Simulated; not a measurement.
# NaNb: from a guess to a relaxed structure, part 2 of 4

The task: take a trial cell of NaNb to zero force and stress.

DFT PBE, scalar-relativistic, plane waves, PAW.

## Step 3: A loose first relaxation

The input, input.yaml:

```yaml
crystal:
  lattice:
    - [0.0, 2.50961036, 2.50961036]
    - [2.50961036, 0.0, 2.50961036]
    - [2.50961036, 2.50961036, 0.0]
  atoms:
    - { symbol: Na, position: [0.0, 0.0, 0.0] }
    - { symbol: Nb, position: [0.5, 0.5, 0.5] }
basis:
  ecutwfc: 420
kpoints:
  mp_grid: { grid: [6, 6, 6] }
hamiltonian:
  xc: pbe
scf:
  occupations: { method: gaussian, width: 0.1 }
  lower_state_search: "off"
output:
  forces: true
  stress: true
  eigenvalues: true
relax:
  adjacent_minimum: "off"
  f_tol: 0.04
  max_steps: 70
  cell: { stress_tol: 0.4 }
```

The run is started by

```
dft run input.yaml --threads 1 --pin off --max-ram 2560MiB --backend cpu --events-out ev --progress --plain --runs-dir out
```

Log:

```text
Warning: RAYON_NUM_THREADS=1 ignored (pool sized by the plan → 1); use --threads N
Engine: dft, aarch64-unknown-linux-gnu
Pseudopotentials: kind: paw
Pseudopotential: Na, paw, valence charge 9, recommended cutoff 420 eV (normal), Na.paw
Pseudopotential: Nb, paw, valence charge 13, recommended cutoff 420 eV (normal), Nb.paw
Functional definition: PBE
  parameter kappa = 0.804
  parameter beta = 0.06672455060314922
  exchange = pbe_x(kappa = kappa, mu = beta*pi^2/3)
  correlation = pbe_c(beta = beta)
Crystal: 2 atoms, lattice volume = 31.612 Å³
Basis set: ecut = 420 eV, 609 PW (Γ), exchange–correlation on 48×48×48 points (8 copies of the dense FFT grid, shifted against one another)
Bands: 15, of which v1, the nominal top of the filled ones, is band 11 counted from 1 (10 counted from 0)
Symmetry: 48 space group operations
Space group: Fm-3m (ITA 225), of the structure as read, at distance tolerance 3.2e-5 Å
k-points: 16 of 216
Non-local potential: Na, projectors of the file, l = 0: 3, l = 1: 2, l = 2: 1
Non-local potential: Nb, projectors of the file, l = 0: 3, l = 1: 2, l = 2: 2, l = 3: 1
PAW form: soft (Blöchl's): semilocal exchange-correlation on the pseudo side does not see the compensation charge
PAW one-centre angular grid: Na, 110 points (default); XC on 64 Gauss nodes
PAW one-centre angular grid: Nb, 590 points (default); XC on 64 Gauss nodes
Initial density: superposition of atomic densities (neutral atoms: chi_scale 0, normalization atom), corrected by the library's trained network
Initial wavefunctions: pseudopotential atomic-orbital guess
Functional: x = pbe(κ = 0.804, μ = 0.2195149727645171), c = pbe(β = 0.06672455060314922)
SCF iter   1: F=—  HF=-6033.325089 eV  |F-HF|=—  |Δ(HF+E_count)|=         —  Δρ=1.26e-2  dr2=6.01e-2  ethr=1.77e-3  ⟨swp⟩=5.0  Hψ=1188  notcnv=0
preconditioner: auto → none  [insulator: Δε(μ)=0.157 eV  Ē_g=4.176 eV  σ=0.100 eV  W_gap=0.71  n_scr=14 (ndim 8)  ℏωp=16.2 eV  f_vac=0.000  D(μ)=1.66/eV (n_scr^D=14)  ε∞_Penn≈16.0]
SCF iter   2: F=—  HF=-6033.310847 eV  |F-HF|=—  |Δ(HF+E_count)|=   1.42e-2  Δρ=5.32e-3  dr2=6.32e-3  ethr=2.73e-4  ⟨swp⟩=2.4  Hψ=524  notcnv=0  defer=1
SCF iter   3: F=—  HF=-6033.309779 eV  |F-HF|=—  |Δ(HF+E_count)|=   1.07e-3  Δρ=2.57e-3  dr2=8.45e-4  ethr=2.87e-5  ⟨swp⟩=2.2  Hψ=347  notcnv=0  defer=1
SCF iter   4: F=—  HF=-6033.310101 eV  |F-HF|=—  |Δ(HF+E_count)|=   3.22e-4  Δρ=2.17e-4  dr2=6.30e-6  ethr=3.84e-6  ⟨swp⟩=1.4  Hψ=264  notcnv=0  defer=1
SCF iter   5: F=—  HF=-6033.310110 eV  |F-HF|=—  |Δ(HF+E_count)|=   8.71e-6  Δρ=3.23e-5  dr2=1.31e-7  ethr=2.86e-8  ⟨swp⟩=2.0  Hψ=388  notcnv=0  defer=1
SCF iter   6: F=-6033.310110 eV  HF=-6033.310110 eV  |F-HF|=7.32e-9  |Δ(HF+E_count)|=   1.22e-7  Δρ=9.23e-6  dr2=8.20e-9  ethr=4.55e-10  ⟨swp⟩=5.1  Hψ=957  notcnv=0
SCF 1 converged in 6 iterations: F = -6033.310110 eV  dr2 = 8.20e-9
relax step   1: F+E_penalty+E_count = -6033.31010990 eV  Δ(F+E_penalty+E_count) = +0.000e0 eV  max|allowed force component| = 2.156e-29 eV/Å  Δτ_max = 0.0000 Å  P = +31.558 GPa  Ω = 31.612 Å³  (6 SCF iters, dr2 threshold 1.00e-7 eV, accepted)
Crystal: 2 atoms, lattice volume = 36.464 Å³
Basis set: ecut = 420 eV, 725 PW (Γ), exchange–correlation on 48×48×48 points (8 copies of the dense FFT grid, shifted against one another)
Initial density: handed on by an earlier stage of this run
Initial wavefunctions: those handed on with the density
iter 1 solved again at ethr=7.36e-5 eV; its pass at ethr=3.10e-3 eV (dr2=1.62e-2 eV) is discarded
SCF iter   1: F=—  HF=-6033.964233 eV  |F-HF|=—  |Δ(HF+E_count)|=         —  Δρ=5.95e-3  dr2=1.63e-2  ethr=7.36e-5  ⟨swp⟩=1.0  Hψ=1433  notcnv=0
preconditioner: auto → none  [insulator: Δε(μ)=0.110 eV  Ē_g=3.631 eV  σ=0.100 eV  W_gap=0.56  n_scr=14 (ndim 8)  ℏωp=15.1 eV  f_vac=0.000  D(μ)=2.21/eV (n_scr^D=14)  ε∞_Penn≈18.2]
SCF iter   2: F=—  HF=-6033.960558 eV  |F-HF|=—  |Δ(HF+E_count)|=   3.67e-3  Δρ=2.83e-3  dr2=2.99e-3  ethr=7.36e-5  ⟨swp⟩=1.0  Hψ=240  notcnv=0
SCF iter   3: F=—  HF=-6033.959941 eV  |F-HF|=—  |Δ(HF+E_count)|=   6.17e-4  Δρ=3.52e-4  dr2=2.71e-5  ethr=1.36e-5  ⟨swp⟩=1.0  Hψ=240  notcnv=0
SCF iter   4: F=—  HF=-6033.959937 eV  |F-HF|=—  |Δ(HF+E_count)|=   3.40e-6  Δρ=9.33e-5  dr2=9.03e-7  ethr=1.23e-7  ⟨swp⟩=2.0  Hψ=402  notcnv=0
iter 5 did not close the SCF: its close was put off for the readings that it lacked (scf_convergence_deferred on its scf_iter line)
SCF iter   5: F=-6033.959938 eV  HF=-6033.959938 eV  |F-HF|=5.78e-9  |Δ(HF+E_count)|=   6.48e-7  Δρ=1.06e-5  dr2=1.99e-8  ethr=4.11e-9  ⟨swp⟩=2.0  Hψ=402  notcnv=0
SCF iter   6: F=-6033.959938 eV  HF=-6033.959938 eV  |F-HF|=1.40e-10  |Δ(HF+E_count)|=   1.69e-9  Δρ=1.36e-6  dr2=2.56e-10  ethr=9.03e-11  ⟨swp⟩=1.9  Hψ=729  notcnv=0
SCF 2 converged in 6 iterations: F = -6033.959938 eV  dr2 = 2.56e-10
relax step   2: F+E_penalty+E_count = -6033.95993777 eV  Δ(F+E_penalty+E_count) = -6.498e-1 eV  max|allowed force component| = 6.557e-30 eV/Å  Δτ_max = 0.0000 Å  P = +13.355 GPa  Ω = 36.464 Å³  energy of the carried Pulay correction = -7.221e-4 eV  (6 SCF iters, dr2 threshold 2.00e-7 eV, accepted)
Crystal: 2 atoms, lattice volume = 41.073 Å³
Basis set: ecut = 420 eV, 821 PW (Γ), exchange–correlation on 48×48×48 points (8 copies of the dense FFT grid, shifted against one another)
iter 1 solved again at ethr=7.47e-5 eV; its pass at ethr=3.10e-3 eV (dr2=1.64e-2 eV) is discarded
SCF iter   1: F=—  HF=-6034.197636 eV  |F-HF|=—  |Δ(HF+E_count)|=         —  Δρ=5.13e-3  dr2=1.66e-2  ethr=7.47e-5  ⟨swp⟩=1.0  Hψ=1426  notcnv=0
preconditioner: auto → none  [insulator: Δε(μ)=0.178 eV  Ē_g=3.181 eV  σ=0.100 eV  W_gap=0.65  n_scr=14 (ndim 8)  ℏωp=14.2 eV  f_vac=0.000  D(μ)=2.64/eV (n_scr^D=26)  ε∞_Penn≈20.9]
SCF iter   2: F=—  HF=-6034.194184 eV  |F-HF|=—  |Δ(HF+E_count)|=   3.45e-3  Δρ=2.25e-3  dr2=2.47e-3  ethr=7.47e-5  ⟨swp⟩=1.8  Hψ=258  notcnv=0
SCF iter   3: F=—  HF=-6034.193736 eV  |F-HF|=—  |Δ(HF+E_count)|=   4.48e-4  Δρ=2.84e-4  dr2=3.47e-5  ethr=1.12e-5  ⟨swp⟩=1.9  Hψ=265  notcnv=0
SCF iter   4: F=—  HF=-6034.193724 eV  |F-HF|=—  |Δ(HF+E_count)|=   1.21e-5  Δρ=6.93e-5  dr2=1.29e-6  ethr=1.58e-7  ⟨swp⟩=2.0  Hψ=339  notcnv=0
iter 5 did not close the SCF: its close was put off for the readings that it lacked (scf_convergence_deferred on its scf_iter line)
SCF iter   5: F=-6034.193724 eV  HF=-6034.193724 eV  |F-HF|=2.73e-8  |Δ(HF+E_count)|=   5.06e-7  Δρ=2.00e-5  dr2=6.00e-8  ethr=5.88e-9  ⟨swp⟩=2.0  Hψ=400  notcnv=0
SCF iter   6: F=-6034.193724 eV  HF=-6034.193724 eV  |F-HF|=3.35e-10  |Δ(HF+E_count)|=   4.02e-9  Δρ=1.85e-6  dr2=8.53e-10  ethr=2.73e-10  ⟨swp⟩=2.0  Hψ=837  notcnv=0
SCF 3 converged in 6 iterations: F = -6034.193724 eV  dr2 = 8.53e-10
relax step   3: F+E_penalty+E_count = -6034.19372441 eV  Δ(F+E_penalty+E_count) = -2.338e-1 eV  max|allowed force component| = 1.170e-29 eV/Å  Δτ_max = 0.0000 Å  P = +3.776 GPa  Ω = 41.073 Å³  energy of the carried Pulay correction = -1.320e-3 eV  (6 SCF iters, dr2 threshold 2.00e-7 eV, accepted)
Crystal: 2 atoms, lattice volume = 44.405 Å³
Basis set: ecut = 420 eV, 893 PW (Γ), exchange–correlation on 48×48×48 points (8 copies of the dense FFT grid, shifted against one another)
iter 1 solved again at ethr=5.75e-5 eV; its pass at ethr=3.10e-3 eV (dr2=1.26e-2 eV) is discarded
SCF iter   1: F=—  HF=-6034.225728 eV  |F-HF|=—  |Δ(HF+E_count)|=         —  Δρ=4.02e-3  dr2=1.28e-2  ethr=5.75e-5  ⟨swp⟩=1.0  Hψ=1415  notcnv=0
preconditioner: auto → none  [insulator: Δε(μ)=0.130 eV  Ē_g=2.914 eV  σ=0.100 eV  W_gap=0.51  n_scr=14 (ndim 8)  ℏωp=13.6 eV  f_vac=0.000  D(μ)=2.97/eV (n_scr^D=26)  ε∞_Penn≈22.9]
SCF iter   2: F=—  HF=-6034.222969 eV  |F-HF|=—  |Δ(HF+E_count)|=   2.76e-3  Δρ=1.59e-3  dr2=1.54e-3  ethr=5.75e-5  ⟨swp⟩=2.0  Hψ=273  notcnv=0
SCF iter   3: F=—  HF=-6034.222665 eV  |F-HF|=—  |Δ(HF+E_count)|=   3.04e-4  Δρ=2.59e-4  dr2=4.14e-5  ethr=7.02e-6  ⟨swp⟩=2.0  Hψ=273  notcnv=0
SCF iter   4: F=—  HF=-6034.222621 eV  |F-HF|=—  |Δ(HF+E_count)|=   4.36e-5  Δρ=4.39e-5  dr2=5.17e-7  ethr=1.88e-7  ⟨swp⟩=2.0  Hψ=283  notcnv=0
iter 5 did not close the SCF: its close was put off for the readings that it lacked (scf_convergence_deferred on its scf_iter line)
SCF iter   5: F=-6034.222622 eV  HF=-6034.222622 eV  |F-HF|=3.44e-8  |Δ(HF+E_count)|=   3.88e-7  Δρ=1.12e-5  dr2=2.45e-8  ethr=2.35e-9  ⟨swp⟩=2.1  Hψ=376  notcnv=0
SCF iter   6: F=-6034.222622 eV  HF=-6034.222622 eV  |F-HF|=1.00e-11  |Δ(HF+E_count)|=   1.72e-8  Δρ=1.10e-6  dr2=2.54e-10  ethr=1.11e-10  ⟨swp⟩=2.0  Hψ=832  notcnv=0
SCF 4 converged in 6 iterations: F = -6034.222622 eV  dr2 = 2.54e-10
relax step   4: F+E_penalty+E_count = -6034.22262187 eV  Δ(F+E_penalty+E_count) = -2.890e-2 eV  max|allowed force component| = 1.067e-29 eV/Å  Δτ_max = 0.0000 Å  P = -0.712 GPa  Ω = 44.405 Å³  energy of the carried Pulay correction = -1.707e-3 eV  (6 SCF iters, dr2 threshold 2.00e-7 eV, accepted)
Crystal: 2 atoms, lattice volume = 43.792 Å³
Basis set: ecut = 420 eV, 869 PW (Γ), exchange–correlation on 48×48×48 points (8 copies of the dense FFT grid, shifted against one another)
iter 1 solved again at ethr=1.75e-6 eV; its pass at ethr=3.10e-3 eV (dr2=3.85e-4 eV) is discarded
SCF iter   1: F=—  HF=-6034.224191 eV  |F-HF|=—  |Δ(HF+E_count)|=         —  Δρ=7.33e-4  dr2=4.16e-4  ethr=1.75e-6  ⟨swp⟩=2.1  Hψ=1359  notcnv=0
preconditioner: auto → none  [insulator: Δε(μ)=0.143 eV  Ē_g=2.984 eV  σ=0.100 eV  W_gap=0.54  n_scr=14 (ndim 8)  ℏωp=13.7 eV  f_vac=0.000  D(μ)=2.72/eV (n_scr^D=26)  ε∞_Penn≈22.2]
SCF iter   2: F=—  HF=-6034.224112 eV  |F-HF|=—  |Δ(HF+E_count)|=   7.97e-5  Δρ=4.12e-4  dr2=8.57e-5  ethr=1.75e-6  ⟨swp⟩=2.2  Hψ=367  notcnv=0
SCF iter   3: F=—  HF=-6034.224053 eV  |F-HF|=—  |Δ(HF+E_count)|=   5.91e-5  Δρ=1.49e-4  dr2=9.67e-6  ethr=3.90e-7  ⟨swp⟩=2.2  Hψ=336  notcnv=0
SCF iter   4: F=-6034.224051 eV  HF=-6034.224051 eV  |F-HF|=3.90e-8  |Δ(HF+E_count)|=   1.67e-6  Δρ=1.96e-5  dr2=1.89e-7  ethr=9.09e-10  ⟨swp⟩=3.4  Hψ=908  notcnv=0
SCF 5 converged in 4 iterations: F = -6034.224051 eV  dr2 = 1.89e-7
relax step   5: F+E_penalty+E_count = -6034.22405088 eV  Δ(F+E_penalty+E_count) = -1.429e-3 eV  max|allowed force component| = 1.163e-29 eV/Å  Δτ_max = 0.0000 Å  P = +0.009 GPa  Ω = 43.792 Å³  energy of the carried Pulay correction = -1.638e-3 eV  (4 SCF iters, dr2 threshold 2.00e-7 eV, accepted)
Basis set: ecut = 420 eV, 869 PW (Γ), exchange–correlation on 54×54×54 points (8 copies of the dense FFT grid, shifted against one another)
Initial wavefunctions: pseudopotential atomic-orbital guess (no wavefunctions were taken with the density)
iter 1 solved again at ethr=1.36e-7 eV; its pass at ethr=3.10e-3 eV (dr2=3.00e-5 eV) is discarded
SCF iter   1: F=—  HF=-6034.230729 eV  |F-HF|=—  |Δ(HF+E_count)|=         —  Δρ=1.00e-3  dr2=3.42e-5  ethr=1.36e-7  ⟨swp⟩=2.7  Hψ=1750  notcnv=0
preconditioner: auto → none  [insulator: Δε(μ)=0.142 eV  Ē_g=2.979 eV  σ=0.100 eV  W_gap=0.54  n_scr=14 (ndim 8)  ℏωp=13.7 eV  f_vac=0.000  D(μ)=2.75/eV (n_scr^D=26)  ε∞_Penn≈22.3]
SCF iter   2: F=—  HF=-6034.231765 eV  |F-HF|=—  |Δ(HF+E_count)|=   1.04e-3  Δρ=4.74e-4  dr2=7.08e-6  ethr=1.36e-7  ⟨swp⟩=2.0  Hψ=402  notcnv=0
SCF iter   3: F=—  HF=-6034.232068 eV  |F-HF|=—  |Δ(HF+E_count)|=   3.03e-4  Δρ=1.63e-4  dr2=2.15e-6  ethr=3.22e-8  ⟨swp⟩=2.6  Hψ=368  notcnv=0
SCF iter   4: F=—  HF=-6034.232098 eV  |F-HF|=—  |Δ(HF+E_count)|=   2.93e-5  Δρ=5.82e-5  dr2=1.85e-7  ethr=9.77e-9  ⟨swp⟩=2.3  Hψ=367  notcnv=0
SCF iter   5: F=—  HF=-6034.232102 eV  |F-HF|=—  |Δ(HF+E_count)|=   4.89e-6  Δρ=6.12e-6  dr2=5.40e-9  ethr=8.43e-10  ⟨swp⟩=2.0  Hψ=290  notcnv=0
SCF iter   6: F=-6034.232103 eV  HF=-6034.232103 eV  |F-HF|=6.09e-11  |Δ(HF+E_count)|=   3.89e-8  Δρ=4.10e-7  dr2=4.71e-11  ethr=5.82e-12  ⟨swp⟩=4.1  Hψ=765  notcnv=0
SCF 6 converged in 6 iterations: F = -6034.232103 eV  dr2 = 4.71e-11
relax step   6: F+E_penalty+E_count = -6034.23210254 eV  Δ(F+E_penalty+E_count) = -8.052e-3 eV  max|allowed force component| = 2.219e-29 eV/Å  Δτ_max = 0.0000 Å  P = +0.413 GPa  Ω = 43.792 Å³  stress off target by 4.13e-1 GPa  SCF on the basis re-selected at this cell (its energy is not comparable with the rows above)  (6 SCF iters)
basis re-selected at this cell: Δ(F+E_penalty+E_count) = -8.052e-3 eV, ΔP = +0.404 GPa vs the last step (what re-selecting the basis moved, of the pressure what is left beyond the Pulay correction that the steps carried, after the strain that the cell walked since its last selection, with what the two solves' SCF thresholds leave and, on support functions, any second-order correction that the steps lacked; it is no measure of the basis error at this ecutwfc). The dense FFT grid was sized anew with the basis: this SCF ran on 27×27×27 points, the steps before it on 24×24×24, so part of this shift can come from that change (see relax.cell in the input reference). This SCF's stress stands 4.13e-1 GPa from its target on what of the cell is left free (relax.cell.stress_tol is 4.00e-1 GPa) and its largest allowed force component is 2.22e-29 eV/Å (relax.f_tol is 4.00e-2 eV/Å): not within both, so this SCF does not close the relaxation
Crystal: 2 atoms, lattice volume = 44.127 Å³
iter 1 solved again at ethr=5.13e-7 eV; its pass at ethr=3.10e-3 eV (dr2=1.13e-4 eV) is discarded
SCF iter   1: F=—  HF=-6034.232583 eV  |F-HF|=—  |Δ(HF+E_count)|=         —  Δρ=3.97e-4  dr2=1.28e-4  ethr=5.13e-7  ⟨swp⟩=2.2  Hψ=1366  notcnv=0
preconditioner: auto → none  [insulator: Δε(μ)=0.137 eV  Ē_g=2.952 eV  σ=0.100 eV  W_gap=0.53  n_scr=14 (ndim 8)  ℏωp=13.7 eV  f_vac=0.000  D(μ)=2.79/eV (n_scr^D=26)  ε∞_Penn≈22.5]
SCF iter   2: F=—  HF=-6034.232565 eV  |F-HF|=—  |Δ(HF+E_count)|=   1.78e-5  Δρ=2.32e-4  dr2=2.74e-5  ethr=5.13e-7  ⟨swp⟩=2.0  Hψ=372  notcnv=0
SCF iter   3: F=—  HF=-6034.232558 eV  |F-HF|=—  |Δ(HF+E_count)|=   7.26e-6  Δρ=8.32e-5  dr2=2.95e-6  ethr=1.25e-7  ⟨swp⟩=2.4  Hψ=359  notcnv=0
SCF iter   4: F=-6034.232558 eV  HF=-6034.232558 eV  |F-HF|=8.65e-9  |Δ(HF+E_count)|=   3.83e-7  Δρ=1.22e-5  dr2=5.93e-8  ethr=9.09e-10  ⟨swp⟩=3.1  Hψ=901  notcnv=0
SCF 7 converged in 4 iterations: F = -6034.232558 eV  dr2 = 5.93e-8
relax step   7: F+E_penalty+E_count = -6034.23255773 eV  Δ(F+E_penalty+E_count) = -4.552e-4 eV  max|allowed force component| = 2.682e-29 eV/Å  Δτ_max = 0.0000 Å  P = +0.054 GPa  Ω = 44.127 Å³  energy of the carried Pulay correction = -3.102e-5 eV  (4 SCF iters, dr2 threshold 2.00e-7 eV, accepted)
iter 1 solved again at ethr=5.42e-9 eV; its pass at ethr=3.10e-3 eV (dr2=1.19e-6 eV) is discarded
SCF iter   1: F=—  HF=-6034.232586 eV  |F-HF|=—  |Δ(HF+E_count)|=         —  Δρ=1.11e-5  dr2=5.73e-8  ethr=5.42e-9  ⟨swp⟩=3.6  Hψ=1940  notcnv=0
preconditioner: auto → none  [insulator: Δε(μ)=0.138 eV  Ē_g=2.954 eV  σ=0.100 eV  W_gap=0.53  n_scr=14 (ndim 8)  ℏωp=13.7 eV  f_vac=0.000  D(μ)=2.78/eV (n_scr^D=26)  ε∞_Penn≈22.5]
SCF iter   2: F=—  HF=-6034.232592 eV  |F-HF|=—  |Δ(HF+E_count)|=   5.41e-6  Δρ=5.72e-6  dr2=1.11e-8  ethr=2.60e-10  ⟨swp⟩=2.1  Hψ=294  notcnv=0
SCF iter   3: F=—  HF=-6034.232592 eV  |F-HF|=—  |Δ(HF+E_count)|=   3.10e-9  Δρ=2.52e-6  dr2=4.95e-9  ethr=5.05e-11  ⟨swp⟩=2.0  Hψ=416  notcnv=0
SCF iter   4: F=-6034.232592 eV  HF=-6034.232592 eV  |F-HF|=0.00e0  |Δ(HF+E_count)|=   1.15e-9  Δρ=4.32e-7  dr2=3.74e-11  ethr=5.82e-12  ⟨swp⟩=2.1  Hψ=781  notcnv=0
SCF 8 converged in 4 iterations: F = -6034.232592 eV  dr2 = 3.74e-11
relax step   8: F+E_penalty+E_count = -6034.23259161 eV  Δ(F+E_penalty+E_count) = -3.388e-5 eV  max|allowed force component| = 4.510e-29 eV/Å  Δτ_max = 0.0000 Å  P = +0.053 GPa  Ω = 44.127 Å³  stress off target by 5.32e-2 GPa  SCF on the basis re-selected at this cell (its energy is not comparable with the rows above)  (4 SCF iters)
basis re-selected at this cell: Δ(F+E_penalty+E_count) = -3.388e-5 eV, ΔP = -0.001 GPa vs the last step (what re-selecting the basis moved, of the pressure what is left beyond the Pulay correction that the steps carried, after the strain that the cell walked since its last selection, with what the two solves' SCF thresholds leave and, on support functions, any second-order correction that the steps lacked; it is no measure of the basis error at this ecutwfc). This SCF's stress stands 5.32e-2 GPa from its target on what of the cell is left free (relax.cell.stress_tol is 4.00e-1 GPa) and its largest allowed force component is 4.51e-29 eV/Å (relax.f_tol is 4.00e-2 eV/Å): within both
SCF converged after 4 iterations
Free energy (F): -6034.232592 eV
Harris-Foulkes:  -6034.232592 eV  (|F-HF|=0.00e0)
Internal energy: -6034.218685 eV  (E = F + TS)
E sigma→0 (E₀):  -6034.225638 eV
Entropy (-TS):   -0.013906 eV (-6.953 meV/atom)
Fermi energy:    8.767956 eV
--- Per-component energies (eV) ---
  E_band       = -354.431401
  E_kinetic    = 509.294732
  E_local      = -2175.378542  (includes V_loc(G=0)·N_el)
  E_nonlocal   = 238.989933
  E_hartree    = 738.612135
  E_xc         = -210.384767
  E_vxc        = -257.524676  (∫ρ·V_xc dr)
  E_paw        = -3336.874706  (= ΣΔE_a)
  E_vpaw       = -147.037175  (= ΣTr[D̂ρ^β])
  E_aug_tail   = -0.000027  (compensation charges beyond the density's cutoff)
  E_ewald      = -1798.477445
  E_smearing   = -0.013906  (= −TS)
  E_closure    = -0.000000  (closes the sum)
  Σ components = -6034.232592   (vs F -6034.232592, Δ=0.00e0)
--- Forces (eV/Å), atoms counted from 1 ---
  atom   1  Na     0.00000000    -0.00000000    -0.00000000
  atom   2  Nb    -0.00000000     0.00000000    -0.00000000
  max |Σ_I F_I| component: 9.49e-29 eV/Å
--- Stress (GPa, compression-positive) ---
        0.053239      -0.000000      -0.000000
       -0.000000       0.053239      -0.000000
       -0.000000      -0.000000       0.053239
  P = ⅓ Tr σ = 0.0532 GPa (0.532 kbar)
--- Band table (eV; the first three rows and the last of 16) ---
  k-point 0: bands = ["-46.5441", "-42.5406", "-22.5548", "-22.5548", "-22.5548", "-14.4882", "-14.4882", "-14.4882", "4.2808", "8.6245", "8.6245", "8.6245", "9.1884", "9.1884", "17.5520"]
  k-point 1: bands = ["-46.5428", "-42.5410", "-22.5681", "-22.5565", "-22.5565", "-14.4969", "-14.4922", "-14.4922", "4.7519", "8.4271", "8.7567", "8.7567", "9.2277", "9.2277", "16.8269"]
  k-point 2: bands = ["-46.5402", "-42.5417", "-22.5946", "-22.5597", "-22.5597", "-14.5140", "-14.5001", "-14.5001", "5.9182", "8.2497", "8.7104", "8.7104", "9.7367", "9.7367", "13.5413"]
  k-point 15: bands = ["-46.5376", "-42.5415", "-22.6068", "-22.5889", "-22.5757", "-14.5046", "-14.4991", "-14.4951", "7.5916", "7.6539", "8.4564", "9.3792", "10.3792", "11.5698", "11.6338"]
--- Relaxed structure (6 steps of the walk, 6 accepted, 2 SCFs on fresh bases) ---
  F+E_penalty+E_count = -6034.23259161 eV   max|allowed force component| = 4.510e-29 eV/Å   (the final SCF, on the basis selected at the relaxed cell)
  cell:  # Å, volume = 44.1268 Å³
    - [2.929837247593872e-34, 2.804729452446158, 2.804729452446158]
    - [2.804729452446158, 8.853210578477179e-34, 2.804729452446158]
    - [2.804729452446158, 2.804729452446158, 6.050754289063513e-34]
  atoms:
    - { symbol: Na, position: [-2.3981934296012604e-35, 1.2790364957874786e-35, 3.5173503634152966e-35] }
    - { symbol: Nb, position: [0.5000000000000001, 0.5000000000000001, 0.5000000000000001] }
```

It took 4.7 s on 1 thread of Arm Neoverse V2, shared host; peak memory 0.29 GiB.

Step by step:

| step | E - E(step 1) (eV/cell) | largest force component (eV/Å) | pressure (GPa) | volume (Å³) |
| --- | --- | --- | --- | --- |
| 1 | 0.0000 | 0.0000 | 31.56 | 31.61 |
| 2 | -0.6498 | 0.0000 | 13.35 | 36.46 |
| 3 | -0.8836 | 0.0000 | 3.78 | 41.07 |
| 4 | -0.9125 | 0.0000 | -0.71 | 44.41 |
| 5 | -0.9139 | 0.0000 | 0.01 | 43.79 |
| 6 | -0.9220 | 0.0000 | 0.41 | 43.79 |
| 7 | -0.9224 | 0.0000 | 0.05 | 44.13 |
| 8 | -0.9225 | 0.0000 | 0.05 | 44.13 |

Step 1 is the start. Steps 6, 8 each repeat the geometry before them on a plane-wave basis chosen anew, so the energy can jump there without any move.

Lengths and angles in the start's conventional setting:

|  | before | after | change |
| --- | --- | --- | --- |
| a (Å) | 5.019 | 5.609 | +11.8 % |
| b (Å) | 5.019 | 5.609 | +11.8 % |
| c (Å) | 5.019 | 5.609 | +11.8 % |
| volume (Å³/atom) | 15.81 | 22.06 | +39.6 % |
| shortest distance (Å) | 2.510 | 2.805 | +11.8 % |
| space group (0.01 Å) | Fm-3m | Fm-3m | same |

Forces and stress were held to the start's 48 operations: a distortion of lower symmetry was not tested.

## Step 4: Spin check on a coarse mesh

The input, input.yaml:

```yaml
crystal:
  lattice:
    - [0.0, 2.8047294524, 2.8047294524]
    - [2.8047294524, 0.0, 2.8047294524]
    - [2.8047294524, 2.8047294524, 0.0]
  atoms:
    - { symbol: Na, position: [0.0, 0.0, 0.0] }
    - { symbol: Nb, position: [0.5, 0.5, 0.5], spin: 1.0 }
basis:
  ecutwfc: 420
kpoints:
  mp_grid: { grid: [6, 6, 6] }
hamiltonian:
  xc: pbe
scf:
  occupations: { method: gaussian, width: 0.1 }
  lower_state_search: "off"
output:
  forces: true
  stress: true
  eigenvalues: true
  populations: true
magnetization:
  spin_polarized: true
```

The run is started by

```
dft run input.yaml --threads 1 --pin off --max-ram 2560MiB --backend cpu --events-out ev --progress --plain --runs-dir out
```

Log (excerpt; [...] marks lines left out):

```text
[...]
SCF converged after 61 iterations
Magnetization: 1.6729 μB (11.8365 up, 10.1635 down)
Absolute magnetization: 1.6748 μB (∫|ρ↑−ρ↓|, with the PAW one-centre terms)
Spin contamination: 0.0060 ħ² per cell (⟨S²⟩ above its minimum at these occupations)
Per-site moments (μB) at R_I (Å): [(0.08542872124147473, 1.156950899115), (1.1317623961849919, 1.156950899115)]
Free energy (F): -6034.245372 eV
[...]
  P = ⅓ Tr σ = 2.0226 GPa (20.226 kbar)
--- Band table (eV; the first three rows and the last of 32) ---
  k-point 0 ↑: bands = ["-46.6614", "-42.6079", "-22.7451", "-22.7451", "-22.7451", "-14.5561", "-14.5561", "-14.5561", "4.0637", "8.4046", "8.4046", "8.4046", "8.7007", "8.7007", "17.5178", "18.8120"]
[...]
--- Löwdin populations: 2 sites ---
  site symbol       q [e]    m [muB]
     0     Na      8.7418    -0.0077
     1     Nb     13.1374     1.6740
  spilling = 0.005491 (of n_electrons = 22.000000)
```

Wall time 11 s (1 thread of Arm Neoverse V2, shared host); peak memory 0.31 GiB.

By site:

```
atom  moment in the atom's sphere (μB)  Löwdin electrons
 Na1                              0.09              8.74
 Nb2                              1.13             13.14
```

The same cell is solved with trial moments on Nb. The largest site moment that stays is 1.13 μB and the cell's total 1.67 μB. The workflow keeps spin only above 0.25 μB on a site, so spin is kept from here on.

(Continued in part 3 of 4.)
